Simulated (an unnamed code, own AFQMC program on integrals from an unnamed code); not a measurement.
**Ge₂H₂ (triplet): quantum Monte Carlo beside coupled cluster at distance Ge1–Ge2 = 4.526 Å, cc-pVDZ**

How near does AFQMC come to the top of the ladder for Ge₂H₂ (triplet)?

The runs use the unnamed code, Gaussian basis, and an in-house AFQMC program on its integrals; all values are calculated; cc-pVDZ, frozen cores.

To be run: PBE (unrestricted); r2SCAN (unrestricted); PBE0 (unrestricted); B3LYP (unrestricted); wB97M-V (unrestricted); B2PLYP (unrestricted); CCSD(T) on UHF; CCSDT(Q) on UHF; Phaseless AFQMC, CISD trial on UHF; Phaseless AFQMC, single-determinant trial on UHF.

2 further runs of the same task are left out: 2 that didn't finish.

**1. The system**

The geometry derives from a PBE0/def2-TZVP stationary point (not a proven minimum). One bond is set to the value named and the two fragments are kept rigid. No spin-orbit coupling is included. The filled d shell of Ge may be among the frozen orbitals whatever the setting's name suggests; the logs give the count.

4 atoms, charge 0, spin multiplicity 3.

Atoms are counted from 1 here; the program's logs count them from 0.

Bond lengths: Ge1–H3 1.581 Å, Ge2–H4 1.581 Å.

**2. PBE (unrestricted)**

File in.yaml:

```yaml
crystal:
  periodic: [false, false, false]
  atoms:
    - {symbol: Ge, position_ang: [0.000000, -0.117517, 2.259947]}
    - {symbol: Ge, position_ang: [0.000000, 0.117517, -2.259947]}
    - {symbol: H, position_ang: [0.000000, 1.397411, 2.712694]}
    - {symbol: H, position_ang: [0.000000, -1.397411, -2.712694]}
basis:
  gaussian: {orbitals: cc-pVDZ}
magnetization: {spin_polarized: true, initial_magnetization: 2}
hamiltonian: {xc: {name: PBE}}
output: {orbitals: {seedname: orbitals}}
```

Launch:

```sh
$ dft run in.yaml --threads 1 --pin off --events-out ev --progress --plain --max-ram 1382MiB
```

What it wrote:

```text
Functional definition: PBE
  name "PBE"
  cite "Perdew, Burke & Ernzerhof, Phys. Rev. Lett. 77, 3865 (1996) doi:10.1103/PhysRevLett.77.3865"
  parent pbe
  parameter kappa = 0.804
  parameter beta = 0.06672455060314922
  exchange = pbe_x(kappa = kappa, mu = beta*pi^2/3)
  correlation = pbe_c(beta = beta)
746 factors; integrals over basis functions are off by at most 1.1e-3 eV
mean field evaluation 1: about -113045.3500 eV, gradient 9.8e0 eV
mean field evaluation 2: about -113045.5695 eV, gradient 7.5e0 eV
mean field evaluation 4: about -113044.4559 eV, gradient 8.8e0 eV
mean field evaluation 8: about -113046.0886 eV, gradient 1.3e0 eV
mean field evaluation 16: about -113046.1140 eV, gradient 1.1e-5 eV
mean field evaluation 32: about -113045.7061 eV, gradient 3.3e-2 eV
mean field evaluation 64: about -113045.4211 eV, gradient 2.4e-1 eV
mean field evaluation 96: about -113046.0757 eV, gradient 4.0e-1 eV
mean field -113046.11395593 eV, -4154.3680624724 hartree, gradient 9.0e-6 eV, S^2 2.003149; 18 other end points of the search recorded, 0 dependent functions left out
reference -113046.11399546 eV, -4154.3680639250 hartree; 34, 32 occupied and 30, 32 virtual orbitals, 746 factors
Total energy: -113046.11399546 eV, -4154.3680639250 hartree
```

It took 16 s on 1 thread of Arm Neoverse V1, shared host.

From the report: ⟨S²⟩ of the determinant 2.003 (pure triplet: 2.00).

**3. r2SCAN (unrestricted)**

in.yaml: that of step 2 with these lines changed.

```diff
@@ -10,3 +10,2 @@
 magnetization: {spin_polarized: true, initial_magnetization: 2}
-hamiltonian: {xc: {name: PBE}}
-output: {orbitals: {seedname: orbitals}}
+hamiltonian: {xc: {name: r2SCAN}}
```

The command is unchanged.

What it wrote:

```text
Functional definition: r2SCAN
  name "r2SCAN"
  cite "Furness, Kaplan, Ning, Perdew & Sun, J. Phys. Chem. Lett. 11, 8208 (2020) doi:10.1021/acs.jpclett.0c02405"
  cite "Furness, Kaplan, Ning, Perdew & Sun, J. Phys. Chem. Lett. 11, 9248 (2020) doi:10.1021/acs.jpclett.0c03077"
  parent r2scan
  parameter k0 = 0.174
  parameter k1 = 0.065
  parameter a1 = 4.9479
  exchange = r2scan_x(k0 = k0, k1 = k1, a1 = a1)
  correlation = r2scan_c
746 factors; integrals over basis functions are off by at most 1.1e-3 eV
mean field evaluation 1: about -113061.8280 eV, gradient 7.8e0 eV
mean field evaluation 2: about -113062.0780 eV, gradient 5.2e0 eV
mean field evaluation 4: about -113061.2112 eV, gradient 7.6e0 eV
mean field evaluation 8: about -113062.3315 eV, gradient 5.4e-1 eV
mean field evaluation 16: about -113062.3612 eV, gradient 1.7e-1 eV
mean field evaluation 32: about -113062.3635 eV, gradient 1.7e-4 eV
mean field evaluation 64: about -113062.1717 eV, gradient 2.0e-6 eV
mean field evaluation 96: about -113062.2368 eV, gradient 2.3e-1 eV
mean field evaluation 128: about -113062.1555 eV, gradient 2.3e-1 eV
mean field evaluation 160: about -113061.9718 eV, gradient 2.3e0 eV
mean field -113062.36348797 eV, -4154.9652217605 hartree, gradient 1.4e-6 eV, S^2 2.009793; 26 other end points of the search recorded, 0 dependent functions left out
reference -113062.36350095 eV, -4154.9652222374 hartree; 34, 32 occupied and 30, 32 virtual orbitals, 746 factors
Total energy: -113062.36350095 eV, -4154.9652222374 hartree
```

It took 86 s on 1 thread of Arm Neoverse V1, shared host.

From the report: ⟨S²⟩ of the determinant 2.010 (pure triplet: 2.00).

**4. PBE0 (unrestricted)**

in.yaml: that of step 3 with these lines changed.

```diff
@@ -10,2 +10,3 @@
 magnetization: {spin_polarized: true, initial_magnetization: 2}
-hamiltonian: {xc: {name: r2SCAN}}
+hamiltonian: {xc: {name: PBE0}}
+output: {orbitals: {seedname: orbitals}}
```

Same command.

What it wrote:

```text
Functional definition: PBE0
  name "PBE0"
  cite "Adamo & Barone, J. Chem. Phys. 110, 6158 (1999) doi:10.1063/1.478522"
  cite "Perdew, Burke & Ernzerhof, Phys. Rev. Lett. 77, 3865 (1996) doi:10.1103/PhysRevLett.77.3865"
  parent pbe
  parameter a = 0.25
  parameter kappa = 0.804
  parameter beta = 0.06672455060314922
  exchange = (1 - a)*pbe_x(kappa = kappa, mu = beta*pi^2/3) + a*exact_x
  correlation = pbe_c(beta = beta)
746 factors; integrals over basis functions are off by at most 1.1e-3 eV
mean field evaluation 1: about -113048.1729 eV, gradient 6.8e0 eV
mean field evaluation 2: about -113048.4583 eV, gradient 3.4e0 eV
mean field evaluation 4: about -113048.5656 eV, gradient 5.2e-1 eV
mean field evaluation 8: about -113048.5773 eV, gradient 1.3e-1 eV
mean field evaluation 16: about -113048.5776 eV, gradient 2.9e-4 eV
mean field evaluation 32: about -113048.8338 eV, gradient 5.3e-6 eV
mean field evaluation 64: about -113048.5185 eV, gradient 2.1e0 eV
mean field evaluation 96: about -113048.8233 eV, gradient 5.6e-3 eV
mean field evaluation 128: about -113048.7179 eV, gradient 2.1e-1 eV
mean field evaluation 160: about -113048.4711 eV, gradient 4.7e-1 eV
mean field -113048.83381138 eV, -4154.4680153165 hartree, gradient 2.5e-6 eV, S^2 2.007326; 12 other end points of the search recorded, 0 dependent functions left out
reference -113048.83384082 eV, -4154.4680163985 hartree; 34, 32 occupied and 30, 32 virtual orbitals, 746 factors
Total energy: -113048.83384082 eV, -4154.4680163985 hartree
```

Wall time 40 s (1 thread of Arm Neoverse V1, shared host).

From the report: ⟨S²⟩ of the determinant 2.007 (pure triplet: 2.00).

**5. B3LYP (unrestricted)**

in.yaml: that of step 4 with these lines changed.

```diff
@@ -10,3 +10,2 @@
 magnetization: {spin_polarized: true, initial_magnetization: 2}
-hamiltonian: {xc: {name: PBE0}}
-output: {orbitals: {seedname: orbitals}}
+hamiltonian: {xc: {name: B3LYP}}
```

Same command.

What it wrote:

```text
Functional definition: B3LYP
  name "B3LYP"
  cite "Stephens, Devlin, Chabalowski & Frisch, J. Phys. Chem. 98, 11623 (1994) doi:10.1021/j100096a001"
  cite "Becke, Phys. Rev. A 38, 3098 (1988) doi:10.1103/PhysRevA.38.3098"
  cite "Lee, Yang & Parr, Phys. Rev. B 37, 785 (1988) doi:10.1103/PhysRevB.37.785"
  cite "Vosko, Wilk & Nusair, Can. J. Phys. 58, 1200 (1980) doi:10.1139/p80-159"
  parameter a0 = 0.2
  parameter ax = 0.72
  parameter ac = 0.81
  exchange = (1 - a0 - ax)*slater_x + ax*b88_x + a0*exact_x
  correlation = (1 - ac)*vwn_rpa_c + ac*lyp_c
746 factors; integrals over basis functions are off by at most 1.1e-3 eV
mean field evaluation 1: about -113065.3573 eV, gradient 7.7e0 eV
mean field evaluation 2: about -113065.6927 eV, gradient 4.2e0 eV
mean field evaluation 4: about -113065.8558 eV, gradient 6.6e-1 eV
mean field evaluation 8: about -113065.8666 eV, gradient 9.0e-2 eV
mean field evaluation 16: about -113065.8667 eV, gradient 2.1e-4 eV
mean field evaluation 32: about -113065.9941 eV, gradient 1.0e-5 eV
mean field evaluation 64: about -113065.9054 eV, gradient 2.6e-1 eV
mean field evaluation 96: about -113065.9900 eV, gradient 2.0e-4 eV
mean field evaluation 128: about -113065.9769 eV, gradient 4.9e-1 eV
mean field evaluation 160: about -113065.9408 eV, gradient 1.1e0 eV
mean field -113065.99412105 eV, -4155.0986450654 hartree, gradient 9.2e-6 eV, S^2 2.004626; 19 other end points of the search recorded, 0 dependent functions left out
reference -113065.99437505 eV, -4155.0986543995 hartree; 34, 32 occupied and 30, 32 virtual orbitals, 746 factors
Total energy: -113065.99437505 eV, -4155.0986543995 hartree
```

It took 38 s on 1 thread of Arm Neoverse V1, shared host.

From the report: ⟨S²⟩ of the determinant 2.005 (pure triplet: 2.00).

**6. wB97M-V (unrestricted)**

in.yaml: that of step 5 with these lines changed.

```diff
@@ -10,2 +10,3 @@
 magnetization: {spin_polarized: true, initial_magnetization: 2}
-hamiltonian: {xc: {name: B3LYP}}
+hamiltonian: {xc: {name: wB97M-V}}
+output: {orbitals: {seedname: orbitals}}
```

Launched as before.

What it wrote:

```text
Functional definition: wB97M-V
  name "wB97M-V"
  cite "Mardirossian & Head-Gordon, J. Chem. Phys. 144, 214110 (2016) doi:10.1063/1.4952647"
  cite "Becke, J. Chem. Phys. 107, 8554 (1997) doi:10.1063/1.475007"
  cite "Vydrov & Van Voorhis, J. Chem. Phys. 133, 244103 (2010) doi:10.1063/1.3521275"
  # Of w^i u^j: cxij and so on, Table III.
  parameter omega = 0.3/bohr
  parameter cx = 0.15
  parameter cx01 = 1.007
  parameter cx10 = 0.259
  parameter css00 = 0.443
  parameter css04 = -1.437
  parameter css10 = -4.535
  parameter css20 = -3.390
  parameter css43 = 4.278
  parameter cos00 = 1.000
  parameter cos10 = 1.358
  parameter cos20 = 2.924
  parameter cos21 = -8.812
  parameter cos60 = -1.390
  parameter cos61 = 9.142
  parameter b = 6.0
  parameter c = 0.01
  gx(w, u) = 1 - cx + cx01*u + cx10*w
  gss(w, u) = css00 + css04*u^4 + css10*w + css20*w^2 + css43*w^4*u^3
  gos(w, u) = cos00 + cos10*w + (cos20 + cos21*u)*w^2 + (cos60 + cos61*u)*w^6
  exchange = spin_sum(e_x_unif_sr(omega)*gx(b97_w, b97_u_x)) + cx*exact_x_sr(omega) + exact_x_lr(omega)
  correlation = spin_sum(e_c_pw_mod_same_spin*gss(b97_w, b97_u_same))
      + integral(e_c_pw_mod_opposite_spin*gos(b97_w_opposite, b97_u_opposite)) + vv10(b, c)
746 factors; integrals over basis functions are off by at most 1.1e-3 eV
204 factors; integrals over basis functions are off by at most 4.7e-6 eV
mean field evaluation 1: about -113055.5495 eV, gradient 5.8e0 eV
mean field evaluation 2: about -113055.8452 eV, gradient 1.6e0 eV
mean field evaluation 4: about -113055.8689 eV, gradient 4.8e-1 eV
mean field evaluation 8: about -113055.8807 eV, gradient 3.7e-2 eV
mean field evaluation 16: about -113055.8809 eV, gradient 2.9e-4 eV
mean field evaluation 32: about -113055.8788 eV, gradient 2.9e-1 eV
mean field evaluation 64: about -113056.8443 eV, gradient 3.3e-6 eV
mean field -113056.84434192 eV, -4154.7623968840 hartree, gradient 3.3e-6 eV, S^2 2.005389; 5 other end points of the search recorded, 0 dependent functions left out
reference -113056.84438236 eV, -4154.7623983704 hartree; 34, 32 occupied and 30, 32 virtual orbitals, 746 factors
Total energy: -113056.84438236 eV, -4154.7623983704 hartree
```

It took 54 s on 1 thread of Arm Neoverse V1, shared host; peak memory 0.34 GiB.

From the report: ⟨S²⟩ of the determinant 2.005 (pure triplet: 2.00).

**7. B2PLYP (unrestricted)**

in.yaml: that of step 6 with these lines changed.

```diff
@@ -10,3 +10,3 @@
 magnetization: {spin_polarized: true, initial_magnetization: 2}
-hamiltonian: {xc: {name: wB97M-V}}
-output: {orbitals: {seedname: orbitals}}
+hamiltonian: {xc: {name: B2PLYP}}
+correlation: {electrons: outside_noble_gas}
```

Launched as before.

What it wrote:

```text
Functional definition: B2PLYP
  name "B2PLYP"
  cite "Grimme, J. Chem. Phys. 124, 034108 (2006) doi:10.1063/1.2148954"
  cite "Becke, Phys. Rev. A 38, 3098 (1988) doi:10.1103/PhysRevA.38.3098"
  cite "Lee, Yang & Parr, Phys. Rev. B 37, 785 (1988) doi:10.1103/PhysRevB.37.785"
  parameter a = 0.53
  parameter c = 0.27
  exchange = (1 - a)*b88_x + a*exact_x
  correlation = (1 - c)*lyp_c + c*(mp2_os + mp2_ss)
746 factors; integrals over basis functions are off by at most 1.1e-3 eV
mean field evaluation 1: about -113038.2808 eV, gradient 5.4e0 eV
mean field evaluation 2: about -113038.2800 eV, gradient 5.4e0 eV
mean field evaluation 4: about -113038.5788 eV, gradient 4.4e-1 eV
mean field evaluation 8: about -113038.5834 eV, gradient 9.1e-2 eV
mean field evaluation 16: about -113039.3081 eV, gradient 5.6e-1 eV
mean field evaluation 32: about -113038.5837 eV, gradient 2.8e-6 eV
mean field evaluation 64: about -113039.3204 eV, gradient 4.7e-2 eV
mean field -113039.32092426 eV, -4154.1184231630 hartree, gradient 3.2e-8 eV, S^2 2.009977; 9 other end points of the search recorded, 0 dependent functions left out
28 core orbitals not correlated: weight in the atoms' cores, before any rotation towards them, 0.999 or more for the frozen orbitals, at most 0.000 for the correlated occupied ones
reference -113039.32108458 eV, -4154.1184290547 hartree; 6, 4 occupied and 30, 32 virtual orbitals, 746 factors
second order -4.26378429 eV of doubles, -0.00000000 eV of singles
Total energy: -113040.47230634 eV, -4154.1607356740 hartree
```

Wall time 24 s (1 thread of Arm Neoverse V1, shared host).

From the report: ⟨S²⟩ of the determinant 2.010 (pure triplet: 2.00).

**8. CCSD(T) on UHF**

in.yaml: that of step 7 with these lines changed.

```diff
@@ -10,3 +10,2 @@
 magnetization: {spin_polarized: true, initial_magnetization: 2}
-hamiltonian: {xc: {name: B2PLYP}}
-correlation: {electrons: outside_noble_gas}
+correlation: {method: ccsd_t, electrons: outside_noble_gas, hamiltonian_folder: ham}
```

The command is unchanged.

What it wrote:

```text
Functional definition: HF
  name "HF"
  cite "Fock, Z. Phys. 61, 126 (1930) doi:10.1007/BF01340294"
  parent pbe
  exchange = exact_x
  correlation = 0
746 factors; integrals over basis functions are off by at most 1.1e-3 eV
mean field evaluation 1: about -112972.1158 eV, gradient 6.0e0 eV
mean field evaluation 2: about -112972.1176 eV, gradient 6.0e0 eV
mean field evaluation 4: about -112972.6387 eV, gradient 6.5e-1 eV
mean field evaluation 8: about -112972.6576 eV, gradient 2.0e-1 eV
mean field evaluation 16: about -112974.2491 eV, gradient 1.1e-2 eV
mean field evaluation 32: about -112972.6565 eV, gradient 1.6e-2 eV
mean field evaluation 64: about -112974.1772 eV, gradient 2.2e-1 eV
mean field evaluation 96: about -112974.2337 eV, gradient 2.3e-2 eV
mean field evaluation 128: about -112974.2149 eV, gradient 1.1e0 eV
mean field evaluation 160: about -112973.3259 eV, gradient 4.2e0 eV
mean field evaluation 192: about -112974.1150 eV, gradient 3.6e-2 eV
mean field evaluation 224: about -112974.1820 eV, gradient 6.1e-4 eV
mean field evaluation 256: about -112973.0051 eV, gradient 2.8e-2 eV
mean field evaluation 288: about -112973.0172 eV, gradient 6.7e-2 eV
mean field evaluation 320: about -112971.8873 eV, gradient 1.9e-2 eV
mean field evaluation 352: about -112971.9171 eV, gradient 3.2e-2 eV
mean field evaluation 384: about -112971.8472 eV, gradient 1.6e-3 eV
mean field evaluation 416: about -112971.8684 eV, gradient 4.4e-2 eV
mean field evaluation 448: about -112971.8716 eV, gradient 7.0e-2 eV
mean field evaluation 480: about -112974.1818 eV, gradient 1.8e-2 eV
mean field evaluation 512: about -112972.3745 eV, gradient 1.9e-3 eV
mean field evaluation 544: about -112970.0653 eV, gradient 2.6e0 eV
mean field evaluation 576: about -112970.0504 eV, gradient 2.6e-2 eV
mean field evaluation 608: about -112969.4084 eV, gradient 7.2e-1 eV
mean field evaluation 640: about -112974.1149 eV, gradient 5.3e-2 eV
mean field evaluation 672: about -112971.1854 eV, gradient 1.4e-1 eV
mean field evaluation 704: about -112969.9935 eV, gradient 1.1e0 eV
mean field evaluation 736: about -112974.1101 eV, gradient 6.9e-1 eV
mean field evaluation 768: about -112972.3745 eV, gradient 2.3e-2 eV
mean field evaluation 800: about -112974.1099 eV, gradient 3.4e-2 eV
mean field evaluation 832: about -112972.3679 eV, gradient 4.1e-1 eV
mean field evaluation 864: about -112971.1864 eV, gradient 4.6e-2 eV
mean field evaluation 896: about -112974.1150 eV, gradient 8.2e-4 eV
mean field evaluation 928: about -112971.1878 eV, gradient 8.3e-2 eV
mean field evaluation 960: about -112969.9936 eV, gradient 9.5e-2 eV
mean field evaluation 992: about -112970.2934 eV, gradient 2.6e0 eV
mean field evaluation 1024: about -112971.8464 eV, gradient 6.6e-4 eV
mean field -112974.24857696 eV, -4151.7270585072 hartree, gradient 2.0e-6 eV, S^2 2.025069; 32 other end points of the search recorded, 0 dependent functions left out
determinant -112974.24857696 eV, -4151.7270585072 hartree, with singles and doubles -112978.74314675 eV, -4151.8922309006 hartree
determinant -112974.18196703 eV, -4151.7246106374 hartree, with singles and doubles -112978.67702003 eV, -4151.8898007882 hartree
determinant -112974.11501999 eV, -4151.7221503791 hartree, with singles and doubles -112978.61970191 eV, -4151.8876943864 hartree
determinant -112973.01765760 eV, -4151.6818230550 hartree, with singles and doubles -112977.03689581 eV, -4151.8295273349 hartree
determinant -112973.00534605 eV, -4151.6813706140 hartree, with singles and doubles -112977.00603438 eV, -4151.8283931985 hartree
determinant -112972.65653751 eV, -4151.6685521365 hartree, with singles and doubles -112978.20123254 eV, -4151.8723159206 hartree
determinant -112972.37448780 eV, -4151.6581870008 hartree, with singles and doubles -112978.01329774 eV, -4151.8654094442 hartree
determinant -112971.91741229 eV, -4151.6413897858 hartree, with singles and doubles -112976.17262344 eV, -4151.7977659114 hartree
determinant -112971.88746302 eV, -4151.6402891703 hartree, with singles and doubles -112976.27918293 eV, -4151.8016819003 hartree
determinant -112971.87292384 eV, -4151.6397548653 hartree, with singles and doubles -112976.23373657 eV, -4151.8000117773 hartree
determinant -112971.86826874 eV, -4151.6395837937 hartree, with singles and doubles -112976.26961224 eV, -4151.8013301838 hartree
determinant -112971.84717391 eV, -4151.6388085728 hartree, with singles and doubles -112976.12474549 eV, -4151.7960064289 hartree
determinant -112971.84638674 eV, -4151.6387796449 hartree, with singles and doubles -112977.20053502 eV, -4151.8355409650 hartree
determinant -112971.77804764 eV, -4151.6362682293 hartree, with singles and doubles -112976.20431727 eV, -4151.7989306379 hartree
determinant -112971.43020624 eV, -4151.6234852938 hartree, with singles and doubles -112977.21428153 eV, -4151.8360461398 hartree
determinant -112971.18626934 eV, -4151.6145207778 hartree, with singles and doubles -112977.10506676 eV, -4151.8320325711 hartree
determinant -112974.24857696 eV, -4151.7270585072 hartree, with singles and doubles -112978.74313527 eV, -4151.8922304785 hartree
determinant -112974.18196703 eV, -4151.7246106374 hartree, with singles and doubles -112978.67677469 eV, -4151.8897917724 hartree
determinant -112974.11501999 eV, -4151.7221503791 hartree, with singles and doubles -112978.61971282 eV, -4151.8876947871 hartree
determinant -112972.65653751 eV, -4151.6685521365 hartree, with singles and doubles -112978.24688179 eV, -4151.8739934995 hartree
28 core orbitals not correlated: weight in the atoms' cores, before any rotation towards them, 1.000 or more for the frozen orbitals, at most 0.000 for the correlated occupied ones
reference -112974.24857696 eV, -4151.7270585072 hartree; 6, 4 occupied and 30, 32 virtual orbitals, 746 factors
second order -3.32282027 eV of doubles, -0.00000000 eV of singles
cycle   1  -4.49456441 eV  change   -6.1e-6 eV  update   3.9e-6
perturbative correction -0.07958660 eV, -0.0029247538 hartree
Total energy: -112978.82272798 eV, -4151.8951554567 hartree
```

It took 53 s on 1 thread of Arm Neoverse V1, shared host.

From the report: ⟨S²⟩ of the determinant 2.025 (pure triplet: 2.00); correlation -4.5742 eV; T1 0.015; largest double amplitude 0.06.

This run also writes the integrals to the folder ham.

[end of part 1 of 2]
